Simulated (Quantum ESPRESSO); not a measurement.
CoMo under changes of volume

One of the cells (13.157 Å³/atom); the others are scaled copies at fixed shape and fractional positions:

```xyz
2
Lattice="2.6949 0.0000 0.0000 -1.3475 2.3339 0.0000 0.0000 0.0000 4.1836" Properties=species:S:1:pos:R:3 pbc="T T T"
Mo    0.0000    1.5559    0.0000
Co    1.3475    0.7780    2.0918
```

The cell comes from a database or a generator and needn't be the stable form of this composition.

| Property | Result |
| --- | --- |
| Program | Quantum ESPRESSO 7.5 |
| Functional | PBEsol |
| Potentials or basis | GBRV 1.5 PBEsol |
| Cutoff | 762 eV |
| Density cutoff | 6095 eV |
| k mesh | 11 × 11 × 7 |
| Occupations | fermi-dirac, width 0.05 eV |
| Spin | collinear spin, ferromagnetic start |
| Starting moments | [1.0, 2.0] μB |

| volume (Å³/atom) | energy over the lowest point (meV/atom) | pressure (GPa) | moment (μB per cell) |
| --- | --- | --- | --- |
| 12.367 | 10.97 | 8.8 | 0.40 |
| 12.630 | 0.86 | 3.0 | 0.49 |
| 12.894 | 0.00 | -2.4 | 0.54 |
| 13.157 | ? | ? | ? |
| 13.420 | 22.83 | -11.5 | 0.60 |
| 13.683 | 44.86 | -15.4 | 0.62 |
| 13.946 | 72.95 | -18.8 | 0.64 |

**Question.** What does the run at 13.157 Å³/atom give?

**Answer.** Energy over the lowest point 7.60 meV/atom; pressure -7.2 GPa; moment 0.57 μB per cell.

Worked out: A Birch-Murnaghan fit of order 3 (a polynomial in V^(-2/3)) to the other rows has its minimum at 12.78 Å³/atom with B0 = V·E''(V) = 260 GPa and B' = 4.1 at fixed shape and positions, which overstates the stiffness. It gives 7.65 meV/atom at 13.157 Å³/atom, against the run's 7.60, and -dE/dV = -7.0 GPa, against -7.2. A parabola through the other rows of the moment, of slope 0.141 μB per Å³/atom there, gives 0.58 μB, against the run's 0.57.

Energies are extrapolated to zero smearing.

Time and hardware: 7 timed runs behind this (PBEsol single point; inputs of 2 atoms) took 63 s to 1.7 min of wall time each (median 70 s), on 2 MPI ranks of AMD EPYC 7R43 (Zen 3). Launch command: `OMP_NUM_THREADS=1 mpirun -n 2 pw.x -nk 2 -in pw.in > pw.out`. The hosts were shared with other jobs.
